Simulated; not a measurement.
# V(NH)F3 (F₃HNV): single points with varied inputs

Aim: run V(NH)F3 (F₃HNV) under a spread of inputs, and see what each costs and gives.

Method: the settings change from run to run; program: unnamed code, Gaussian basis.

## Step 1: The relaxed structure

The structure was relaxed beforehand with PBE-D4/def2-SVP.

6 atoms, charge 0, spin multiplicity 1.

Atoms are counted from 1 here; the program's logs count them from 0.

Bond lengths: V1–N2 1.612 Å, V1–F4 1.728 Å, V1–F5 1.728 Å, V1–F6 1.728 Å, N2–H3 1.028 Å. Angles: N2–V1–F4 108.3°, N2–V1–F5 108.3°, N2–V1–F6 108.3°, F4–V1–F5 110.6°, F4–V1–F6 110.6°, F5–V1–F6 110.6°, V1–N2–H3 179.9°.

As a file:

| atom | x (Å) | y (Å) | z (Å) |
| --- | --- | --- | --- |
| V1 | -0.00777 | -0.00708 | -0.43740 |
| N2 | 0.02041 | 0.01946 | 1.17446 |
| H3 | 0.03901 | 0.03567 | 2.20220 |
| F4 | 1.62303 | -0.01043 | -1.00850 |
| F5 | -0.84260 | 1.40176 | -0.98868 |
| F6 | -0.83209 | -1.43937 | -0.94209 |

## Step 2: SPW92/def2-SVP

This run has atoms shaken by 0.15 Å.

in.yaml

```yaml
crystal:
  periodic: [false, false, false]
  atoms:
    - {symbol: V, position_ang: [-0.119576, 0.090793, -0.474432]}
    - {symbol: N, position_ang: [-0.046875, 0.142174, 1.142023]}
    - {symbol: H, position_ang: [-0.132537, -0.051832, 2.372250]}
    - {symbol: F, position_ang: [1.537269, 0.182514, -0.979752]}
    - {symbol: F, position_ang: [-0.890639, 1.439302, -0.777064]}
    - {symbol: F, position_ang: [-1.074245, -1.517628, -1.018592]}
basis:
  gaussian: {orbitals: def2-SVP}
hamiltonian: {xc: {name: SPW92}}
scf: {omitted_lower_state_checks: [starts]}
output: {forces: true}
```

Command:

```
$ dft run in.yaml --threads 4 --pin off --events-out ev --progress --plain --max-ram 3916MiB
```

Output:

```text
Functional definition: SPW92
  name "SPW92"
  cite "Dirac, Proc. Camb. Phil. Soc. 26, 376 (1930) doi:10.1017/S0305004100016108"
  cite "Slater, Phys. Rev. 81, 385 (1951) doi:10.1103/PhysRev.81.385"
  cite "Perdew & Wang, Phys. Rev. B 45, 13244 (1992) doi:10.1103/PhysRevB.45.13244"
  exchange = slater_x
  correlation = pw_c
these checks for a lower state are left out or cut short: starts
1056 factors; their error is unknown
mean field evaluation 1: about -35202.0998 eV, gradient 9.0e1 eV
mean field evaluation 2: about -34687.7854 eV, gradient 4.4e2 eV
mean field evaluation 4: about -35163.8496 eV, gradient 1.8e2 eV
mean field evaluation 8: about -35215.9613 eV, gradient 2.0e-2 eV
mean field -35215.91614600 eV, -1294.1610481604 hartree, gradient 1.3e-5 eV, S^2 0.000000; 0 other end points of the search recorded, 0 dependent functions left out
the calculation of the forces begins
reference -35215.91623605 eV, -1294.1610514696 hartree; 29, 29 occupied and 63, 63 virtual orbitals, 1056 factors
Total energy: -35215.91623605 eV, -1294.1610514696 hartree
Atom 0 at    -0.119576     0.090793    -0.474432 Å, force     1.694944    -6.963869     1.909186 eV/Å
Atom 1 at    -0.046875     0.142174     1.142023 Å, force    -0.459054    -1.514449     3.512727 eV/Å
Atom 2 at    -0.132537    -0.051832     2.372250 Å, force     0.387090     0.858574    -4.756143 eV/Å
Atom 3 at     1.537269     0.182514    -0.979752 Å, force    -1.025404    -0.059764    -0.021130 eV/Å
Atom 4 at    -0.890639     1.439302    -0.777064 Å, force    -2.552448     4.316495    -1.692236 eV/Å
Atom 5 at    -1.074245    -1.517628    -1.018592 Å, force     1.954872     3.363012     1.047596 eV/Å
Dipole moment:    -0.017929     0.193219     0.491992 e Å
Checks for a lower state left out: starts
```

Run time: 0.4 s. Hardware: 4 threads of Intel Xeon 6975P-C, shared host.

Largest force 7.417 eV/Å, dipole 2.54 D.

## Step 3: PBE/def2-SVP

Set apart from the defaults: a point charge of 1.00 e beside it, D3(BJ) dispersion.

in.yaml

```yaml
crystal:
  periodic: [false, false, false]
  atoms:
    - {symbol: V, position_ang: [-0.007765, -0.007081, -0.437399]}
    - {symbol: N, position_ang: [0.020411, 0.019456, 1.174464]}
    - {symbol: H, position_ang: [0.039014, 0.035665, 2.202196]}
    - {symbol: F, position_ang: [1.623030, -0.010426, -1.008501]}
    - {symbol: F, position_ang: [-0.842597, 1.401762, -0.988682]}
    - {symbol: F, position_ang: [-0.832093, -1.439366, -0.942088]}
basis:
  gaussian: {orbitals: def2-SVP, point_charges: [{charge: 1.00, position_ang: [5.878, -0.250, -0.700]}]}
hamiltonian: {xc: {name: PBE}, dispersion: d3bj}
output: {forces: true}
```

Launched as before.

Output (excerpt; [...] marks lines left out):

```text
Functional definition: PBE
  name "PBE"
  cite "Perdew, Burke & Ernzerhof, Phys. Rev. Lett. 77, 3865 (1996) doi:10.1103/PhysRevLett.77.3865"
  parent pbe
[...]
1056 factors; their error is unknown
[...]
mean field -35323.92682342 eV, -1298.1303673432 hartree, gradient 2.8e-5 eV, S^2 0.000000; 0 other end points of the search recorded, 0 dependent functions left out
[...]
reference -35323.92692035 eV, -1298.1303709054 hartree; 29, 29 occupied and 63, 63 virtual orbitals, 1056 factors
Total energy: -35324.02152207 eV, -1298.1338474543 hartree
Atom 0 at    -0.007765    -0.007081    -0.437399 Å, force    -0.893024     0.029454     0.067416 eV/Å
Atom 1 at     0.020411     0.019456     1.174464 Å, force     0.187697    -0.010869    -0.093963 eV/Å
Atom 2 at     0.039014     0.035665     2.202196 Å, force    -0.115892     0.005983     0.060170 eV/Å
Atom 3 at     1.623030    -0.010426    -1.008501 Å, force     0.621683    -0.016450    -0.135453 eV/Å
Atom 4 at    -0.842597     1.401762    -0.988682 Å, force     0.140577    -0.132230     0.069111 eV/Å
Atom 5 at    -0.832093    -1.439366    -0.942088 Å, force     0.138174     0.118731     0.059461 eV/Å
Dipole moment:    -0.131465     0.011266     0.461342 e Å
```

Wall time 0.55 s (4 threads of Intel Xeon 6975P-C, shared host).

Largest force 0.896 eV/Å, dipole 2.30 D.

## Step 4: B3LYP5/cc-pVDZ

This run has the search for lower states set to off.

Changes to in.yaml since step 3:

```diff
@@ -10,4 +10,5 @@
 basis:
-  gaussian: {orbitals: def2-SVP, point_charges: [{charge: 1.00, position_ang: [5.878, -0.250, -0.700]}]}
-hamiltonian: {xc: {name: PBE}, dispersion: d3bj}
+  gaussian: {orbitals: cc-pVDZ}
+hamiltonian: {xc: {name: B3LYP5}}
+scf: {lower_state_search: off}
 output: {forces: true}
```

The command is unchanged.

Output (excerpt; [...] marks lines left out):

```text
Functional definition: B3LYP5
  name "B3LYP5"
  cite "Stephens, Devlin, Chabalowski & Frisch, J. Phys. Chem. 98, 11623 (1994) doi:10.1021/j100096a001"
  cite "Becke, Phys. Rev. A 38, 3098 (1988) doi:10.1103/PhysRevA.38.3098"
  cite "Lee, Yang & Parr, Phys. Rev. B 37, 785 (1988) doi:10.1103/PhysRevB.37.785"
  cite "Vosko, Wilk & Nusair, Can. J. Phys. 58, 1200 (1980) doi:10.1139/p80-159"
[...]
1025 factors; integrals over basis functions are off by at most 1.2e-3 eV
[...]
mean field -35344.56139426 eV, -1298.8886738348 hartree, gradient 4.2e-6 eV, S^2 0.000000; 0 other end points of the search recorded, 0 dependent functions left out
[...]
reference -35344.56169135 eV, -1298.8886847527 hartree; 29, 29 occupied and 75, 75 virtual orbitals, 1025 factors
Total energy: -35344.56169135 eV, -1298.8886847527 hartree
Atom 0 at    -0.007765    -0.007081    -0.437399 Å, force     0.013341     0.013064     0.767249 eV/Å
Atom 1 at     0.020411     0.019456     1.174464 Å, force    -0.004798    -0.005735    -0.304618 eV/Å
Atom 2 at     0.039014     0.035665     2.202196 Å, force    -0.004293    -0.003198    -0.222019 eV/Å
Atom 3 at     1.623030    -0.010426    -1.008501 Å, force     0.233152    -0.000588    -0.084342 eV/Å
Atom 4 at    -0.842597     1.401762    -0.988682 Å, force    -0.119460     0.201292    -0.081472 eV/Å
Atom 5 at    -0.832093    -1.439366    -0.942088 Å, force    -0.117942    -0.204835    -0.074798 eV/Å
Dipole moment:     0.009360     0.008330     0.522666 e Å
Checks for a lower state left out: stability, starts, cluster_reference, orbital_swaps, neighbouring_geometries, increment
```

Run time: 1.1 s. Hardware: 4 threads of Intel Xeon 6975P-C, shared host.

Largest force 0.767 eV/Å, dipole 2.51 D.

## Step 5: PBE-QIDH/6-31G*

Set apart from the defaults: unrestricted orbitals, atoms shaken by 0.08 Å, the search for lower states set to light.

in.yaml

```yaml
crystal:
  periodic: [false, false, false]
  atoms:
    - {symbol: V, position_ang: [-0.080283, 0.070890, -0.448695]}
    - {symbol: N, position_ang: [-0.009677, -0.122929, 1.257232]}
    - {symbol: H, position_ang: [-0.049876, -0.107821, 2.138643]}
    - {symbol: F, position_ang: [1.697042, 0.056139, -1.080360]}
    - {symbol: F, position_ang: [-0.923986, 1.329342, -0.952374]}
    - {symbol: F, position_ang: [-0.715866, -1.397344, -0.971931]}
basis:
  gaussian: {orbitals: "6-31G*"}
magnetization: {spin_polarized: true, initial_magnetization: 0}
hamiltonian: {xc: {name: PBE-QIDH}}
scf: {lower_state_search: light}
output: {forces: true}
```

Same command.

Output (excerpt; [...] marks lines left out):

```text
Functional definition: PBE-QIDH
  name "PBE-QIDH"
  cite "Brémond, Sancho-García, Pérez-Jiménez & Adamo, J. Chem. Phys. 141, 031101 (2014) doi:10.1063/1.4890314"
  cite "Perdew, Burke & Ernzerhof, Phys. Rev. Lett. 77, 3865 (1996) doi:10.1103/PhysRevLett.77.3865"
[...]
934 factors; integrals over basis functions are off by at most 1.1e-3 eV
[...]
mean field -35309.74806626 eV, -1297.6093076281 hartree, gradient 2.1e-6 eV, S^2 0.872216; 13 other end points of the search recorded, 0 dependent functions left out
9 core orbitals not correlated: weight in the atoms' cores, before any rotation towards them, 1.000 or more for the frozen orbitals, at most 0.000 for the correlated occupied ones
reference -35309.74809124 eV, -1297.6093085462 hartree; 20, 20 occupied and 69, 69 virtual orbitals, 934 factors
second order -32.68747332 eV of doubles, -0.00000000 eV of singles
[...]
Total energy: -35320.64391568 eV, -1298.0097227089 hartree
Atom 0 at    -0.080283     0.070890    -0.448695 Å, force     6.388314    -4.285829     2.475834 eV/Å
Atom 1 at    -0.009677    -0.122929     1.257232 Å, force     0.220875     0.627540   -11.565722 eV/Å
Atom 2 at    -0.049876    -0.107821     2.138643 Å, force    -0.414277     0.135168     9.394622 eV/Å
Atom 3 at     1.697042     0.056139    -1.080360 Å, force    -3.233790     0.216718     1.220088 eV/Å
Atom 4 at    -0.923986     1.329342    -0.952374 Å, force    -2.527947     3.836596    -1.157141 eV/Å
Atom 5 at    -0.715866    -1.397344    -0.971931 Å, force    -0.433176    -0.530193    -0.367681 eV/Å
Dipole moment:    -0.349723     0.188012     0.510925 e Å
```

Wall time 16 s (4 threads of Intel Xeon 6975P-C, shared host).

Largest force 11.585 eV/Å, dipole 3.11 D, ⟨S²⟩ 0.872. The spin excess of 0.87 shows a contaminated determinant.

## Step 6: All runs side by side

| level | charge | multiplicity | geometry | functions | energy (eV) | time |
| --- | --- | --- | --- | --- | --- | --- |
| SPW92/def2-SVP | 0 | 1 | shaken | 92 | -35215.916 | 0.4 s |
| PBE/def2-SVP | 0 | 1 | relaxed, point charge | 92 | -35324.022 | 0.55 s |
| B3LYP5/cc-pVDZ | 0 | 1 | relaxed | 104 | -35344.562 | 1.1 s |
| PBE-QIDH/6-31G* | 0 | 1 | shaken | 98 | -35320.644 | 16 s |

## Step 7: What came out

| quantity | value |
| --- | --- |
| runs | 4 |
| quickest | SPW92/def2-SVP, 0.4 s |
| slowest | PBE-QIDH/6-31G*, 16 s |

**Reading.** The runs differ in state or geometry as well as level, so their energies can't be set against each other. PBE-QIDH/6-31G* took 39 times as long as SPW92/def2-SVP. The jobs differ in tasks and options as well as level. At the PBE-D4/def2-SVP geometry and in the same state, the sound runs without point charges leave forces up to 0.77 eV/Å (B3LYP5/cc-pVDZ), against 11.6 eV/Å where the atoms were moved.
